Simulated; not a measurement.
# SnGe2Se3: what a guessed cell relaxes into, part 2 of 2

The task: take a trial cell of SnGe2Se3 to zero force and stress.

DFT PBE, scalar-relativistic, plane waves, PAW. Earlier steps stand in the parts before.

## (4) Relaxation on the finer mesh

The end of the coarse run is made exact in the group found at a tolerance of 0.06 Å and reduced to its primitive cell.

Input file input.yaml:

```yaml
crystal:
  lattice:
    - [-2.0538196423, 2.0538196423, 8.7280936625]
    - [2.0538196423, -2.0538196423, 8.7280936625]
    - [2.0538196423, 2.0538196423, -8.7280936625]
  atoms:
    - { symbol: Sn, position: [0.0, 0.0, 0.0] }
    - { symbol: Ge, position: [0.6707489961, 0.6707489961, 0.0] }
    - { symbol: Ge, position: [0.3292510039, 0.3292510039, 0.0] }
    - { symbol: Se, position: [0.5, 0.5, 0.0] }
    - { symbol: Se, position: [0.8276678599, 0.8276678599, 0.0] }
    - { symbol: Se, position: [0.1723321401, 0.1723321401, 0.0] }
basis:
  ecutwfc: 420
kpoints:
  mp_grid: { grid: [12, 12, 12] }
hamiltonian:
  xc: pbe
scf:
  occupations: { method: gaussian, width: 0.01 }
output:
  forces: true
  stress: true
  eigenvalues: true
relax:
  adjacent_minimum: "off"
  f_tol: 0.01
  max_steps: 80
  cell: { stress_tol: 0.05 }
```

Started as:

```sh
$ dft run input.yaml --threads 1 --pin off --max-ram 2560MiB --backend cpu --events-out ev --progress --plain --runs-dir out
```

Standard output:

```text
Warning: RAYON_NUM_THREADS=1 ignored (pool sized by the plan → 1); use --threads N
basis.fft_grid_basis auto: the FFT boxes are laid along the combinations [[1, 0, 1], [0, 1, 1], [0, 0, 1]] of the cell's own vectors, 4.108, 4.108 and 9.199 Å long. The dense box has 30×30×64 points. Along the cell's own vectors, as sized, it would have 64×64×64, 4.55 times as many. Of the 16 symmetry operations that the crystal satisfies within crystal.symmetry.tolerance (time reversal apart; of a slab, those that keep its plane) the dense box along the cell's own vectors carries 16, and the one as laid loses 12 of those. basis.fft_grid_basis: typed keeps the cell's own vectors: state it where this run's energies or levels are differenced outside the engine with another run's, or held beside a run that keeps those vectors.
Engine: dft, x86_64-unknown-linux-gnu
Pseudopotentials: kind: paw
Pseudopotential: Sn, paw, valence charge 14, recommended cutoff 420 eV (normal), Sn.paw
Pseudopotential: Ge, paw, valence charge 14, recommended cutoff 420 eV (normal), Ge.paw
Pseudopotential: Se, paw, valence charge 16, recommended cutoff 420 eV (normal), Se.paw
Functional definition: PBE
  parameter kappa = 0.804
  parameter beta = 0.06672455060314922
  exchange = pbe_x(kappa = kappa, mu = beta*pi^2/3)
  correlation = pbe_c(beta = beta)
Crystal: 6 atoms, lattice volume = 147.267 Å³
Basis set: ecut = 420 eV, 2865 PW (Γ), FFT grids on a1+a3, a2+a3, a3, exchange–correlation on 60×60×128 points (8 copies of the dense FFT grid, shifted against one another)
Bands: 54, of which v1, the nominal top of the filled ones, is band 45 counted from 1 (44 counted from 0)
Symmetry: 16 space group operations
Space group: I4/mmm (ITA 139), of the structure as read, at distance tolerance 5.3e-5 Å
k-points: 163 of 1728
Non-local potential: Sn, projectors of the file, l = 0: 2, l = 1: 2, l = 2: 2, l = 3: 2
Non-local potential: Ge, projectors of the file, l = 0: 2, l = 1: 2, l = 2: 3, l = 3: 1
Non-local potential: Se, projectors of the file, l = 0: 2, l = 1: 2, l = 2: 3, l = 3: 1
PAW form: soft (Blöchl's): semilocal exchange-correlation on the pseudo side does not see the compensation charge
PAW one-centre angular grid: Sn, 590 points (default); XC on 64 Gauss nodes
PAW one-centre angular grid: Ge, 590 points (default); XC on 64 Gauss nodes
PAW one-centre angular grid: Se, 590 points (default); XC on 64 Gauss nodes
Initial density: superposition of atomic densities (neutral atoms: chi_scale 0, normalization atom), corrected by the library's trained network
Initial wavefunctions: pseudopotential atomic-orbital guess
Functional: x = pbe(κ = 0.804, μ = 0.2195149727645171), c = pbe(β = 0.06672455060314922)
SCF iter   1: F=—  HF=-31023.007622 eV  |F-HF|=—  |Δ(HF+E_count)|=         —  Δρ=1.78e-3  dr2=1.20e-2  ethr=1.77e-3  ⟨swp⟩=6.4  Hψ=31823  notcnv=0
preconditioner: auto → Resta (q_TF=auto, 2.513 Å⁻¹)  ε∞=4.5  [insulator: Δε(μ)=0.149 eV  Ē_g=8.904 eV  σ=0.010 eV  W_gap=1.00  n_scr=42 (ndim 8)  ℏωp=16.8 eV  f_vac=0.015  D(μ)=0.00/eV (n_scr^D=0)  ε∞_Penn≈4.5]
SCF iter   2: F=—  HF=-31023.003650 eV  |F-HF|=—  |Δ(HF+E_count)|=   3.97e-3  Δρ=8.56e-4  dr2=2.05e-3  ethr=1.33e-5  ⟨swp⟩=3.6  Hψ=18154  notcnv=0  defer=444
SCF iter   3: F=—  HF=-31023.003300 eV  |F-HF|=—  |Δ(HF+E_count)|=   3.50e-4  Δρ=3.01e-4  dr2=2.62e-4  ethr=2.28e-6  ⟨swp⟩=2.0  Hψ=15575  notcnv=0  defer=444
SCF iter   4: F=—  HF=-31023.003260 eV  |F-HF|=—  |Δ(HF+E_count)|=   3.95e-5  Δρ=1.26e-4  dr2=2.90e-5  ethr=2.91e-7  ⟨swp⟩=2.0  Hψ=14353  notcnv=0  defer=444
SCF iter   5: F=—  HF=-31023.003270 eV  |F-HF|=—  |Δ(HF+E_count)|=   9.83e-6  Δρ=3.89e-5  dr2=3.11e-6  ethr=3.22e-8  ⟨swp⟩=2.0  Hψ=11994  notcnv=0  defer=444
SCF iter   6: F=—  HF=-31023.003270 eV  |F-HF|=—  |Δ(HF+E_count)|=   1.11e-7  Δρ=1.51e-5  dr2=4.08e-7  ethr=3.45e-9  ⟨swp⟩=2.0  Hψ=15693  notcnv=0  defer=444
SCF iter   7: F=-31023.003271 eV  HF=-31023.003271 eV  |F-HF|=4.06e-8  |Δ(HF+E_count)|=   3.97e-7  Δρ=6.54e-6  dr2=8.16e-8  ethr=1.11e-10  ⟨swp⟩=9.5  Hψ=41384  notcnv=0
SCF 1 converged in 7 iterations: F = -31023.003271 eV  dr2 = 8.16e-8
relax step   1: F+E_penalty+E_count = -31023.00327072 eV  Δ(F+E_penalty+E_count) = +0.000e0 eV  max|allowed force component| = 4.622e-2 eV/Å  Δτ_max = 0.0000 Å  P = +0.071 GPa  Ω = 147.267 Å³  (7 SCF iters, dr2 threshold 1.00e-7 eV, accepted)
Crystal: 6 atoms, lattice volume = 147.711 Å³
Initial density: handed on by an earlier stage of this run
Initial wavefunctions: those handed on with the density
iter 1 solved again at ethr=6.02e-7 eV; its pass at ethr=3.10e-3 eV (dr2=5.42e-4 eV) is discarded
SCF iter   1: F=—  HF=-31023.003776 eV  |F-HF|=—  |Δ(HF+E_count)|=         —  Δρ=5.86e-4  dr2=5.16e-4  ethr=6.02e-7  ⟨swp⟩=2.6  Hψ=38169  notcnv=0
preconditioner: auto → Resta (q_TF=auto, 2.512 Å⁻¹)  ε∞=4.6  [insulator: Δε(μ)=0.134 eV  Ē_g=8.880 eV  σ=0.010 eV  W_gap=1.00  n_scr=42 (ndim 8)  ℏωp=16.7 eV  f_vac=0.017  D(μ)=0.00/eV (n_scr^D=0)  ε∞_Penn≈4.6]
SCF iter   2: F=—  HF=-31023.003644 eV  |F-HF|=—  |Δ(HF+E_count)|=   1.32e-4  Δρ=2.62e-4  dr2=8.13e-5  ethr=5.74e-7  ⟨swp⟩=2.0  Hψ=11663  notcnv=0
SCF iter   3: F=—  HF=-31023.003621 eV  |F-HF|=—  |Δ(HF+E_count)|=   2.32e-5  Δρ=5.76e-5  dr2=4.80e-6  ethr=9.03e-8  ⟨swp⟩=2.0  Hψ=17515  notcnv=0
SCF iter   4: F=—  HF=-31023.003622 eV  |F-HF|=—  |Δ(HF+E_count)|=   8.39e-7  Δρ=2.06e-5  dr2=6.42e-7  ethr=5.34e-9  ⟨swp⟩=2.0  Hψ=16137  notcnv=0
SCF iter   5: F=-31023.003621 eV  HF=-31023.003621 eV  |F-HF|=6.25e-9  |Δ(HF+E_count)|=   2.19e-7  Δρ=7.48e-6  dr2=8.18e-8  ethr=1.48e-10  ⟨swp⟩=5.4  Hψ=33650  notcnv=0
SCF 2 converged in 5 iterations: F = -31023.003621 eV  dr2 = 8.18e-8
relax step   2: F+E_penalty+E_count = -31023.00362141 eV  Δ(F+E_penalty+E_count) = -3.507e-4 eV  max|allowed force component| = 2.072e-2 eV/Å  Δτ_max = 0.0133 Å  P = -0.070 GPa  Ω = 147.711 Å³  energy of the carried Pulay correction = -5.443e-5 eV  (5 SCF iters, dr2 threshold 1.34e-7 eV, accepted)
Crystal: 6 atoms, lattice volume = 147.539 Å³
iter 1 solved again at ethr=1.20e-7 eV; its pass at ethr=3.10e-3 eV (dr2=1.08e-4 eV) is discarded
SCF iter   1: F=—  HF=-31023.003925 eV  |F-HF|=—  |Δ(HF+E_count)|=         —  Δρ=2.58e-4  dr2=1.07e-4  ethr=1.20e-7  ⟨swp⟩=2.7  Hψ=37797  notcnv=0
preconditioner: auto → Resta (q_TF=auto, 2.513 Å⁻¹)  ε∞=4.6  [insulator: Δε(μ)=0.142 eV  Ē_g=8.885 eV  σ=0.010 eV  W_gap=1.00  n_scr=42 (ndim 8)  ℏωp=16.7 eV  f_vac=0.017  D(μ)=0.00/eV (n_scr^D=0)  ε∞_Penn≈4.6]
SCF iter   2: F=—  HF=-31023.003896 eV  |F-HF|=—  |Δ(HF+E_count)|=   2.85e-5  Δρ=1.10e-4  dr2=1.59e-5  ethr=1.19e-7  ⟨swp⟩=2.0  Hψ=10230  notcnv=0
SCF iter   3: F=—  HF=-31023.003891 eV  |F-HF|=—  |Δ(HF+E_count)|=   4.84e-6  Δρ=2.31e-5  dr2=7.94e-7  ethr=1.77e-8  ⟨swp⟩=2.0  Hψ=16131  notcnv=0
SCF iter   4: F=—  HF=-31023.003891 eV  |F-HF|=—  |Δ(HF+E_count)|=   2.29e-7  Δρ=8.89e-6  dr2=1.10e-7  ethr=8.82e-10  ⟨swp⟩=2.0  Hψ=16137  notcnv=0
SCF iter   5: F=-31023.003891 eV  HF=-31023.003891 eV  |F-HF|=2.29e-10  |Δ(HF+E_count)|=   3.29e-8  Δρ=3.33e-6  dr2=1.43e-8  ethr=2.98e-11  ⟨swp⟩=4.6  Hψ=32131  notcnv=0
SCF 3 converged in 5 iterations: F = -31023.003891 eV  dr2 = 1.43e-8
relax step   3: F+E_penalty+E_count = -31023.00389139 eV  Δ(F+E_penalty+E_count) = -2.700e-4 eV  max|allowed force component| = 6.627e-3 eV/Å  Δτ_max = 0.0048 Å  P = -0.006 GPa  Ω = 147.539 Å³  energy of the carried Pulay correction = -3.339e-5 eV  (5 SCF iters, dr2 threshold 2.68e-8 eV, accepted)
Initial wavefunctions: pseudopotential atomic-orbital guess (no wavefunctions were taken with the density)
iter 1 solved again at ethr=6.09e-8 eV; its pass at ethr=3.10e-3 eV (dr2=5.49e-5 eV) is discarded
SCF iter   1: F=—  HF=-31023.002494 eV  |F-HF|=—  |Δ(HF+E_count)|=         —  Δρ=2.48e-4  dr2=1.95e-6  ethr=6.09e-8  ⟨swp⟩=3.4  Hψ=58278  notcnv=0
SCF iter   2: F=—  HF=-31023.003562 eV  |F-HF|=—  |Δ(HF+E_count)|=   1.07e-3  Δρ=1.25e-4  dr2=4.85e-7  ethr=2.17e-9  ⟨swp⟩=2.0  Hψ=10920  notcnv=0
SCF iter   3: F=—  HF=-31023.003926 eV  |F-HF|=—  |Δ(HF+E_count)|=   3.64e-4  Δρ=4.01e-6  dr2=8.45e-9  ethr=5.39e-10  ⟨swp⟩=2.0  Hψ=10490  notcnv=0
SCF iter   4: F=—  HF=-31023.003926 eV  |F-HF|=—  |Δ(HF+E_count)|=   2.80e-7  Δρ=6.12e-7  dr2=2.32e-10  ethr=9.39e-12  ⟨swp⟩=2.0  Hψ=16137  notcnv=0
SCF iter   5: F=—  HF=-31023.003926 eV  |F-HF|=—  |Δ(HF+E_count)|=   5.13e-9  Δρ=2.07e-7  dr2=7.51e-11  ethr=1.00e-12  ⟨swp⟩=4.5  Hψ=31610  notcnv=0
SCF iter   6: F=-31023.003926 eV  HF=-31023.003926 eV  |F-HF|=0.00e0  |Δ(HF+E_count)|=  5.82e-11  Δρ=6.83e-8  dr2=1.03e-11  ethr=1.00e-12  ⟨swp⟩=4.2  Hψ=26318  notcnv=0
SCF 4 converged in 6 iterations: F = -31023.003926 eV  dr2 = 1.03e-11
relax step   4: F+E_penalty+E_count = -31023.00392583 eV  Δ(F+E_penalty+E_count) = -3.444e-5 eV  max|allowed force component| = 6.630e-3 eV/Å  Δτ_max = 0.0000 Å  P = -0.006 GPa  Ω = 147.539 Å³  stress off target by 9.03e-3 GPa  SCF on the basis re-selected at this cell (its energy is not comparable with the rows above)  (6 SCF iters)
basis re-selected at this cell: Δ(F+E_penalty+E_count) = -3.444e-5 eV, ΔP = -0.000 GPa vs the last step (what re-selecting the basis moved, of the pressure what is left beyond the Pulay correction that the steps carried, after the strain that the cell walked since its last selection, with what the two solves' SCF thresholds leave and, on support functions, any second-order correction that the steps lacked; it is no measure of the basis error at this ecutwfc). This SCF's stress stands 9.03e-3 GPa from its target on what of the cell is left free (relax.cell.stress_tol is 5.00e-2 GPa) and its largest allowed force component is 6.63e-3 eV/Å (relax.f_tol is 1.00e-2 eV/Å): within both
SCF converged after 6 iterations
Free energy (F): -31023.003926 eV
Harris-Foulkes:  -31023.003926 eV  (|F-HF|=0.00e0)
Internal energy: -31023.003926 eV  (E = F + TS)
E sigma→0 (E₀):  -31023.003926 eV
Fermi energy:    9.185379 eV
--- Per-component energies (eV) ---
  E_band       = -1521.967450
  E_kinetic    = 756.069859
  E_local      = -12660.500823  (includes V_loc(G=0)·N_el)
  E_nonlocal   = -993.567648
  E_hartree    = 6095.467378
  E_xc         = -845.723879
  E_vxc        = -517.999493  (∫ρ·V_xc dr)
  E_paw        = -13894.637372  (= ΣΔE_a)
  E_vpaw       = -296.902979  (= ΣTr[D̂ρ^β])
  E_aug_tail   = -0.001234  (compensation charges beyond the density's cutoff)
  E_ewald      = -9480.110208
  E_smearing   = -0.000000  (= −TS)
  E_closure    = 0.000000  (closes the sum)
  Σ components = -31023.003926   (vs F -31023.003926, Δ=0.00e0)
--- Forces (eV/Å), atoms counted from 1 ---
  atom   1  Sn    -0.00000000    -0.00000000     0.00000000
  atom   2  Ge    -0.00000000    -0.00000000     0.00662963
  atom   3  Ge     0.00000000    -0.00000000    -0.00662963
  atom   4  Se     0.00000000     0.00000000    -0.00000000
  atom   5  Se    -0.00000000     0.00000000    -0.00269755
  atom   6  Se    -0.00000000    -0.00000000     0.00269755
  max |Σ_I F_I| component: 1.52e-18 eV/Å
--- Stress (GPa, compression-positive) ---
       -0.009033       0.000000      -0.000000
        0.000000      -0.009033      -0.000000
        0.000000       0.000000       0.001138
  P = ⅓ Tr σ = -0.0056 GPa (-0.056 kbar)
--- Band table (eV; the first three rows and the last of 163) ---
  k-point 0: bands = ["-38.9081", "-38.9080", "-38.9049", "-38.9049", "-38.9047", "-38.9047", "-38.9019", "-38.9017", "-38.9009", "-38.9009", "-38.7341", "-38.7316", "-38.7212", "-38.7212", "-38.7193", "-16.1817", "-16.1805", "-16.1800", "-16.1784", "-16.1734", "-16.1693", "-16.1693", "-16.1687", "-16.1662", "-16.1662", "-12.6197", "-12.5851", "-12.5830", "-12.5830", "-12.5755", "-5.3343", "-4.3618", "-4.1683", "1.2133", "2.0313", "3.6322", "5.3431", "5.3634", "5.3950", "5.3950", "5.5919", "5.5919", "6.8311", "6.8311", "6.8343", "12.4172", "12.4185", "12.5419", "12.6992", "12.6992", "13.1322", "13.3553", "13.6021", "13.6021"]
  k-point 1: bands = ["-38.9081", "-38.9080", "-38.9049", "-38.9049", "-38.9047", "-38.9047", "-38.9019", "-38.9017", "-38.9009", "-38.9008", "-38.7341", "-38.7316", "-38.7212", "-38.7212", "-38.7193", "-16.1813", "-16.1802", "-16.1802", "-16.1788", "-16.1730", "-16.1694", "-16.1691", "-16.1687", "-16.1664", "-16.1662", "-12.6181", "-12.5834", "-12.5833", "-12.5830", "-12.5773", "-5.2560", "-4.3145", "-4.1318", "1.0127", "1.7795", "3.2772", "5.1593", "5.2089", "5.3245", "5.4025", "5.9890", "6.3898", "6.6904", "6.7079", "7.3694", "11.5882", "12.2120", "12.6575", "12.6604", "12.7296", "12.7457", "12.8751", "13.3235", "13.4579"]
  k-point 2: bands = ["-38.9080", "-38.9080", "-38.9049", "-38.9049", "-38.9048", "-38.9047", "-38.9019", "-38.9018", "-38.9008", "-38.9008", "-38.7341", "-38.7316", "-38.7212", "-38.7212", "-38.7193", "-16.1809", "-16.1803", "-16.1799", "-16.1794", "-16.1719", "-16.1696", "-16.1686", "-16.1685", "-16.1671", "-16.1662", "-12.6138", "-12.5845", "-12.5843", "-12.5828", "-12.5774", "-5.0308", "-4.1851", "-4.0408", "0.6516", "1.3139", "2.6456", "4.7668", "4.9490", "5.3060", "5.5695", "6.3010", "6.3381", "7.2040", "7.6320", "8.1841", "10.1430", "10.6769", "11.1385", "12.1377", "12.7728", "12.8094", "13.2681", "13.3099", "13.4468"]
  k-point 162: bands = ["-38.9081", "-38.9080", "-38.9049", "-38.9049", "-38.9047", "-38.9047", "-38.9019", "-38.9017", "-38.9009", "-38.9009", "-38.7341", "-38.7316", "-38.7212", "-38.7212", "-38.7193", "-16.1817", "-16.1805", "-16.1800", "-16.1784", "-16.1735", "-16.1693", "-16.1693", "-16.1686", "-16.1661", "-16.1661", "-12.6197", "-12.5851", "-12.5830", "-12.5830", "-12.5755", "-5.1454", "-4.8751", "-3.8245", "1.5334", "2.2957", "3.1857", "3.2707", "5.1502", "5.1502", "6.1624", "6.1624", "6.4730", "6.4730", "7.8821", "8.2692", "10.1403", "10.7027", "12.0359", "12.6258", "12.6258", "13.4047", "13.4047", "13.6117", "13.9079"]
--- Relaxed structure (3 steps of the walk, 3 accepted, 1 SCFs on fresh bases) ---
  F+E_penalty+E_count = -31023.00392583 eV   max|allowed force component| = 6.630e-3 eV/Å   (the final SCF, on the basis selected at the relaxed cell)
  cell:  # Å, volume = 147.5388 Å³
    - [-2.056318665776165, 2.056318665776165, 8.722992959045332]
    - [2.056318665776165, -2.056318665776165, 8.722992959045332]
    - [2.056318665776165, 2.056318665776165, -8.722992959045332]
  atoms:
    - { symbol: Sn, position: [8.281320942156742e-21, 8.281320942156708e-21, -5.544882830126744e-35] }
    - { symbol: Ge, position: [0.67082287426128, 0.67082287426128, 8.846448429687362e-35] }
    - { symbol: Ge, position: [0.32917712573872027, 0.32917712573872027, 6.593130288865775e-35] }
    - { symbol: Se, position: [0.5, 0.5, -1.881878101314498e-35] }
    - { symbol: Se, position: [0.8271829074295195, 0.8271829074295195, 2.6241162142238875e-35] }
    - { symbol: Se, position: [0.17281709257048058, 0.17281709257048058, -5.875050883430757e-35] }
```

It took 2.3 min on 1 thread of Intel Xeon 6975P-C (Granite Rapids), shared host; peak memory 1.1 GiB.

Step by step:

```
step  energy from step 1 (eV/cell)  largest force component (eV/Å)  pressure (GPa)  volume (Å³)
   1                        0.0000                          0.0462            0.07       147.27
   2                       -0.0003                          0.0207           -0.07       147.71
   3                       -0.0006                          0.0066           -0.01       147.54
   4                       -0.0007                          0.0066           -0.01       147.54
```

Step 1 is the start. Step 4 repeats the geometry before it on a plane-wave basis chosen anew for that cell, so its energy need not be comparable with the rows above.

Lengths and angles in the start's conventional setting:

|  | before | after | change |
| --- | --- | --- | --- |
| a (Å) | 4.108 | 4.113 | +0.1 % |
| b (Å) | 4.108 | 4.113 | +0.1 % |
| c (Å) | 17.456 | 17.446 | -0.1 % |
| volume (Å³/atom) | 24.54 | 24.59 | +0.2 % |
| shortest distance (Å) | 2.739 | 2.728 | -0.4 % |
| space group (0.01 Å) | I4/mmm | I4/mmm | same |

Forces and stress were held to the start's 16 operations: a distortion of lower symmetry was not tested.

## (5) Results

The summary covers parts 1 to 2. Changes of volume or cell count from the first structure of part 1.

| quantity | value |
| --- | --- |
| symmetry at the end (tolerance 0.02 Å) | space group I4/mmm (No. 139) |
| conventional cell | a = 4.113 Å, b = 4.113 Å, c = 17.446 Å, α = 90.00°, β = 90.00°, γ = 90.00° |
| volume | 24.59 Å³/atom |
| energy over the elements, grey Sn | -0.27 eV/atom |
| gap on the mesh | 0.14 eV |

In words: The space group I4/mmm (No. 139) is kept, and the volume per atom shrinks by 2.6 % from the first guess. A negative formation energy is needed for stability but isn't enough; other structures and compounds were not set against it here. No finished test with a distortion of lower symmetry is shown, so the end may be a saddle point.

Spin-orbit coupling is left out, though the cell holds Sn; it can move the gap.
